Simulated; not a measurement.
# CoGe (quartet): B3LYP, wB97M-V, B2PLYP over vertical spin and charge gaps, def2-QZVPP

Aim: run CoGe (quartet) with these functionals over vertical spin and charge gaps, and hold them against the top wave-function level at the same points.

Program: an electronic-structure code, Gaussian basis. Level of theory: def2-QZVPP, all electrons in the functionals, frozen cores in the correlation of double hybrids and RPA. These are calculated values, not measurements.

Plan: B3LYP, wB97M-V, B2PLYP, at charge 0, quartet; charge 0, doublet; charge 0, sextet; charge 1, triplet; charge 1, quintet.

10 further runs of the same task are left out: 1 that didn't finish, 9 set aside as unsound or not needed.

## (1) The system

The geometry is a PBE0/def2-TZVP stationary point (not a proven minimum). No spin-orbit coupling is included. The filled d shell of Ge may be among the frozen orbitals whatever the setting's name suggests; the logs give the count.

2 atoms, charge 0, spin multiplicity 4.

Atoms are counted from 1 here; the program's logs count them from 0.

Bond lengths: Co1–Ge2 2.312 Å.

No dispersion term is added; wB97M-V holds VV10 nonlocal correlation. B3LYP takes the VWN-RPA correlation.

The geometry shown and the zero of energy belong to the point charge 0, quartet. The yardstick, RCCSD(T), and other wave-function levels (R restricted, U unrestricted, valence and pair active spaces) come from earlier runs.

## (2) B3LYP, charge 0, quartet

Contents of in.yaml:

```yaml
crystal:
  periodic: [false, false, false]
  atoms:
    - {symbol: Co, position_ang: [0.000000, 0.000000, 0.000000]}
    - {symbol: Ge, position_ang: [0.000000, 0.000000, 2.312000]}
basis:
  gaussian: {orbitals: "def2-QZVPP.json"}
magnetization: {spin_polarized: true, initial_magnetization: 3}
hamiltonian: {xc: {name: B3LYP}}
```

On the command line:

```sh
dft run in.yaml --threads 2 --pin off --events-out ev --progress --plain --max-ram 24576MiB --backend cuda --devices 0, --max-vram 18GiB
```

The program printed:

```text
Functional definition: B3LYP
  name "B3LYP"
  cite "Stephens, Devlin, Chabalowski & Frisch, J. Phys. Chem. 98, 11623 (1994) doi:10.1021/j100096a001"
  cite "Becke, Phys. Rev. A 38, 3098 (1988) doi:10.1103/PhysRevA.38.3098"
  cite "Lee, Yang & Parr, Phys. Rev. B 37, 785 (1988) doi:10.1103/PhysRevB.37.785"
  cite "Vosko, Wilk & Nusair, Can. J. Phys. 58, 1200 (1980) doi:10.1139/p80-159"
  parameter a0 = 0.2
  parameter ax = 0.72
  parameter ac = 0.81
  exchange = (1 - a0 - ax)*slater_x + ax*b88_x + a0*exact_x
  correlation = (1 - ac)*vwn_rpa_c + ac*lyp_c
1176 factors; their error is unknown
mean field evaluation 1: about -94127.0293 eV, gradient 9.2e1 eV
mean field evaluation 2: about -93493.3343 eV, gradient 2.9e2 eV
mean field evaluation 4: about -94143.8579 eV, gradient 3.5e1 eV
mean field evaluation 8: about -94147.7133 eV, gradient 9.7e0 eV
mean field evaluation 16: about -94148.2193 eV, gradient 7.0e-3 eV
mean field evaluation 32: about -94148.2193 eV, gradient 2.3e-5 eV
mean field evaluation 64: about -94148.0173 eV, gradient 5.4e0 eV
mean field -94148.21932129 eV, -3459.8832441025 hartree, gradient 8.8e-6 eV, S^2 3.834265; 4 other end points of the search recorded, 0 dependent functions left out
reference -94148.21950406 eV, -3459.8832508190 hartree; 31, 28 occupied and 158, 161 virtual orbitals, 1176 factors
Total energy: -94148.21950406 eV, -3459.8832508190 hartree
```

Run time: 5.5 s. Hardware: 1 × H100 (card shared with other runs) with 2 threads of AMD EPYC 7R13, shared host; peak host memory 0.85 GiB.

From the report: ⟨S²⟩ of the determinant 3.834 (pure quartet: 3.75).

## (3) B3LYP, charge 0, doublet

in.yaml: that of step 2 with these lines changed.

```diff
@@ -7,3 +7,3 @@
   gaussian: {orbitals: "def2-QZVPP.json"}
-magnetization: {spin_polarized: true, initial_magnetization: 3}
+magnetization: {spin_polarized: true, initial_magnetization: 1}
 hamiltonian: {xc: {name: B3LYP}}
```

Same command.

The program printed, shortened:

```text
Functional definition: B3LYP
  name "B3LYP"
  cite "Stephens, Devlin, Chabalowski & Frisch, J. Phys. Chem. 98, 11623 (1994) doi:10.1021/j100096a001"
  cite "Becke, Phys. Rev. A 38, 3098 (1988) doi:10.1103/PhysRevA.38.3098"
  cite "Lee, Yang & Parr, Phys. Rev. B 37, 785 (1988) doi:10.1103/PhysRevB.37.785"
  cite "Vosko, Wilk & Nusair, Can. J. Phys. 58, 1200 (1980) doi:10.1139/p80-159"
[...]
1176 factors; their error is unknown
[...]
mean field -94148.47054454 eV, -3459.8924763865 hartree, gradient 1.6e-5 eV, S^2 1.772122; 14 other end points of the search recorded, 0 dependent functions left out
reference -94148.47072515 eV, -3459.8924830237 hartree; 30, 29 occupied and 159, 160 virtual orbitals, 1176 factors
Total energy: -94148.47072515 eV, -3459.8924830237 hartree
```

It took 49 s on 1 × H100 (card shared with other runs) with 2 threads of AMD EPYC 7R13, shared host; peak host memory 0.85 GiB.

From the report: ⟨S²⟩ of the determinant 1.772 (pure doublet: 0.75). The determinant is far from a pure spin state, so its energy mixes those of several spin states (harmless only where they are near-degenerate, as at dissociation).

From charge 0, quartet: -0.251 eV.

## (4) B3LYP, charge 0, sextet

in.yaml: that of step 3 with these lines changed.

```diff
@@ -7,3 +7,3 @@
   gaussian: {orbitals: "def2-QZVPP.json"}
-magnetization: {spin_polarized: true, initial_magnetization: 1}
+magnetization: {spin_polarized: true, initial_magnetization: 5}
 hamiltonian: {xc: {name: B3LYP}}
```

Launched as before.

The program printed, shortened:

```text
Functional definition: B3LYP
  name "B3LYP"
  cite "Stephens, Devlin, Chabalowski & Frisch, J. Phys. Chem. 98, 11623 (1994) doi:10.1021/j100096a001"
  cite "Becke, Phys. Rev. A 38, 3098 (1988) doi:10.1103/PhysRevA.38.3098"
  cite "Lee, Yang & Parr, Phys. Rev. B 37, 785 (1988) doi:10.1103/PhysRevB.37.785"
  cite "Vosko, Wilk & Nusair, Can. J. Phys. 58, 1200 (1980) doi:10.1139/p80-159"
[...]
1176 factors; their error is unknown
[...]
mean field -94147.45488010 eV, -3459.8551514069 hartree, gradient 2.6e-6 eV, S^2 8.755058; 7 other end points of the search recorded, 0 dependent functions left out
reference -94147.45506488 eV, -3459.8551581972 hartree; 32, 27 occupied and 157, 162 virtual orbitals, 1176 factors
Total energy: -94147.45506488 eV, -3459.8551581972 hartree
```

It took 25 s on 1 × H100 (card shared with other runs) with 2 threads of AMD EPYC 7R13, shared host; peak host memory 0.84 GiB.

From the report: ⟨S²⟩ of the determinant 8.755 (pure sextet: 8.75).

From charge 0, quartet: +0.764 eV.

## (5) B3LYP, charge 1, triplet

in.yaml: that of step 4 with these lines changed.

```diff
@@ -7,3 +7,4 @@
   gaussian: {orbitals: "def2-QZVPP.json"}
-magnetization: {spin_polarized: true, initial_magnetization: 5}
+total_charge: 1
+magnetization: {spin_polarized: true, initial_magnetization: 2}
 hamiltonian: {xc: {name: B3LYP}}
```

Launched as before.

The program printed, shortened:

```text
Functional definition: B3LYP
  name "B3LYP"
  cite "Stephens, Devlin, Chabalowski & Frisch, J. Phys. Chem. 98, 11623 (1994) doi:10.1021/j100096a001"
  cite "Becke, Phys. Rev. A 38, 3098 (1988) doi:10.1103/PhysRevA.38.3098"
  cite "Lee, Yang & Parr, Phys. Rev. B 37, 785 (1988) doi:10.1103/PhysRevB.37.785"
  cite "Vosko, Wilk & Nusair, Can. J. Phys. 58, 1200 (1980) doi:10.1139/p80-159"
[...]
1176 factors; their error is unknown
[...]
mean field -94141.46842362 eV, -3459.6351531887 hartree, gradient 2.7e-6 eV, S^2 2.111813; 2 other end points of the search recorded, 0 dependent functions left out
reference -94141.46862267 eV, -3459.6351605037 hartree; 30, 28 occupied and 159, 161 virtual orbitals, 1176 factors
Total energy: -94141.46862267 eV, -3459.6351605037 hartree
```

It took 12 s on 1 × H100 (card shared with other runs) with 2 threads of AMD EPYC 7R13, shared host; peak host memory 0.85 GiB.

From the report: ⟨S²⟩ of the determinant 2.112 (pure triplet: 2.00).

From charge 0, quartet: +6.751 eV.

## (6) B3LYP, charge 1, quintet

in.yaml: that of step 5 with these lines changed.

```diff
@@ -8,3 +8,3 @@
 total_charge: 1
-magnetization: {spin_polarized: true, initial_magnetization: 2}
+magnetization: {spin_polarized: true, initial_magnetization: 4}
 hamiltonian: {xc: {name: B3LYP}}
```

Same command.

The program printed, shortened:

```text
Functional definition: B3LYP
  name "B3LYP"
  cite "Stephens, Devlin, Chabalowski & Frisch, J. Phys. Chem. 98, 11623 (1994) doi:10.1021/j100096a001"
  cite "Becke, Phys. Rev. A 38, 3098 (1988) doi:10.1103/PhysRevA.38.3098"
  cite "Lee, Yang & Parr, Phys. Rev. B 37, 785 (1988) doi:10.1103/PhysRevB.37.785"
  cite "Vosko, Wilk & Nusair, Can. J. Phys. 58, 1200 (1980) doi:10.1139/p80-159"
[...]
1176 factors; their error is unknown
[...]
mean field -94140.56003788 eV, -3459.6017706286 hartree, gradient 7.5e-6 eV, S^2 6.010849; 8 other end points of the search recorded, 0 dependent functions left out
reference -94140.56023524 eV, -3459.6017778814 hartree; 31, 27 occupied and 158, 162 virtual orbitals, 1176 factors
Total energy: -94140.56023524 eV, -3459.6017778814 hartree
```

Run time: 13 s. Hardware: 1 × H100 (card shared with other runs) with 2 threads of AMD EPYC 7R13, shared host; peak host memory 0.85 GiB.

From the report: ⟨S²⟩ of the determinant 6.011 (pure quintet: 6.00).

From charge 0, quartet: +7.659 eV.

## (7) wB97M-V, charge 0, quartet

Contents of in.yaml:

```yaml
crystal:
  periodic: [false, false, false]
  atoms:
    - {symbol: Co, position_ang: [0.000000, 0.000000, 0.000000]}
    - {symbol: Ge, position_ang: [0.000000, 0.000000, 2.312000]}
basis:
  gaussian: {orbitals: "def2-QZVPP.json"}
magnetization: {spin_polarized: true, initial_magnetization: 3}
hamiltonian: {xc: {name: wB97M-V}}
output: {orbitals: {seedname: orbitals}}
```

Launched as before.

The program printed, shortened:

```text
Functional definition: wB97M-V
  name "wB97M-V"
  cite "Mardirossian & Head-Gordon, J. Chem. Phys. 144, 214110 (2016) doi:10.1063/1.4952647"
  cite "Becke, J. Chem. Phys. 107, 8554 (1997) doi:10.1063/1.475007"
  cite "Vydrov & Van Voorhis, J. Chem. Phys. 133, 244103 (2010) doi:10.1063/1.3521275"
  # Of w^i u^j: cxij and so on, Table III.
[...]
  gx(w, u) = 1 - cx + cx01*u + cx10*w
  gss(w, u) = css00 + css04*u^4 + css10*w + css20*w^2 + css43*w^4*u^3
  gos(w, u) = cos00 + cos10*w + (cos20 + cos21*u)*w^2 + (cos60 + cos61*u)*w^6
[...]
      + integral(e_c_pw_mod_opposite_spin*gos(b97_w_opposite, b97_u_opposite)) + vv10(b, c)
1133 factors; their error is unknown
169 factors; integrals over basis functions are off by at most 1.1e-4 eV
[...]
mean field -94140.17741347 eV, -3459.5877094410 hartree, gradient 8.2e-6 eV, S^2 3.777889; 3 other end points of the search recorded, 0 dependent functions left out
reference -94140.17745293 eV, -3459.5877108911 hartree; 31, 28 occupied and 158, 161 virtual orbitals, 1133 factors
Total energy: -94140.17745293 eV, -3459.5877108911 hartree
```

It took 8.5 s on 1 × H100 (card shared with other runs) with 2 threads of AMD EPYC 7R13, shared host; peak host memory 0.95 GiB.

From the report: ⟨S²⟩ of the determinant 3.778 (pure quartet: 3.75).

## (8) wB97M-V, charge 0, doublet

in.yaml: that of step 7 with these lines changed.

```diff
@@ -7,3 +7,3 @@
   gaussian: {orbitals: "def2-QZVPP.json"}
-magnetization: {spin_polarized: true, initial_magnetization: 3}
+magnetization: {spin_polarized: true, initial_magnetization: 1}
 hamiltonian: {xc: {name: wB97M-V}}
```

Same command.

The program printed, shortened:

```text
Functional definition: wB97M-V
  name "wB97M-V"
  cite "Mardirossian & Head-Gordon, J. Chem. Phys. 144, 214110 (2016) doi:10.1063/1.4952647"
  cite "Becke, J. Chem. Phys. 107, 8554 (1997) doi:10.1063/1.475007"
  cite "Vydrov & Van Voorhis, J. Chem. Phys. 133, 244103 (2010) doi:10.1063/1.3521275"
  # Of w^i u^j: cxij and so on, Table III.
[...]
  gx(w, u) = 1 - cx + cx01*u + cx10*w
  gss(w, u) = css00 + css04*u^4 + css10*w + css20*w^2 + css43*w^4*u^3
  gos(w, u) = cos00 + cos10*w + (cos20 + cos21*u)*w^2 + (cos60 + cos61*u)*w^6
[...]
      + integral(e_c_pw_mod_opposite_spin*gos(b97_w_opposite, b97_u_opposite)) + vv10(b, c)
1133 factors; their error is unknown
169 factors; integrals over basis functions are off by at most 1.1e-4 eV
[...]
mean field -94140.39747046 eV, -3459.5957963863 hartree, gradient 1.4e-5 eV, S^2 1.706781; 10 other end points of the search recorded, 0 dependent functions left out
reference -94140.39750956 eV, -3459.5957978231 hartree; 30, 29 occupied and 159, 160 virtual orbitals, 1133 factors
Total energy: -94140.39750956 eV, -3459.5957978231 hartree
```

It took 87 s on 1 × H100 (card shared with other runs) with 2 threads of AMD EPYC 7R13, shared host; peak host memory 0.95 GiB.

From the report: ⟨S²⟩ of the determinant 1.707 (pure doublet: 0.75). The determinant is far from a pure spin state, so its energy mixes those of several spin states (harmless only where they are near-degenerate, as at dissociation).

From charge 0, quartet: -0.220 eV.

## (9) wB97M-V, charge 0, sextet

in.yaml: that of step 8 with these lines changed.

```diff
@@ -7,3 +7,3 @@
   gaussian: {orbitals: "def2-QZVPP.json"}
-magnetization: {spin_polarized: true, initial_magnetization: 1}
+magnetization: {spin_polarized: true, initial_magnetization: 5}
 hamiltonian: {xc: {name: wB97M-V}}
```

Launched as before.

The program printed, shortened:

```text
Functional definition: wB97M-V
  name "wB97M-V"
  cite "Mardirossian & Head-Gordon, J. Chem. Phys. 144, 214110 (2016) doi:10.1063/1.4952647"
  cite "Becke, J. Chem. Phys. 107, 8554 (1997) doi:10.1063/1.475007"
  cite "Vydrov & Van Voorhis, J. Chem. Phys. 133, 244103 (2010) doi:10.1063/1.3521275"
  # Of w^i u^j: cxij and so on, Table III.
[...]
  gx(w, u) = 1 - cx + cx01*u + cx10*w
  gss(w, u) = css00 + css04*u^4 + css10*w + css20*w^2 + css43*w^4*u^3
  gos(w, u) = cos00 + cos10*w + (cos20 + cos21*u)*w^2 + (cos60 + cos61*u)*w^6
[...]
      + integral(e_c_pw_mod_opposite_spin*gos(b97_w_opposite, b97_u_opposite)) + vv10(b, c)
1133 factors; their error is unknown
169 factors; integrals over basis functions are off by at most 1.1e-4 eV
[...]
mean field -94139.52679258 eV, -3459.5637995643 hartree, gradient 2.6e-6 eV, S^2 8.764653; 8 other end points of the search recorded, 0 dependent functions left out
reference -94139.52683221 eV, -3459.5638010206 hartree; 32, 27 occupied and 157, 162 virtual orbitals, 1133 factors
Total energy: -94139.52683221 eV, -3459.5638010206 hartree
```

It took 63 s on 1 × H100 (card shared with other runs) with 2 threads of AMD EPYC 7R13, shared host; peak host memory 0.97 GiB.

From the report: ⟨S²⟩ of the determinant 8.765 (pure sextet: 8.75).

From charge 0, quartet: +0.651 eV.

(Part 1 of 2 ends here.)
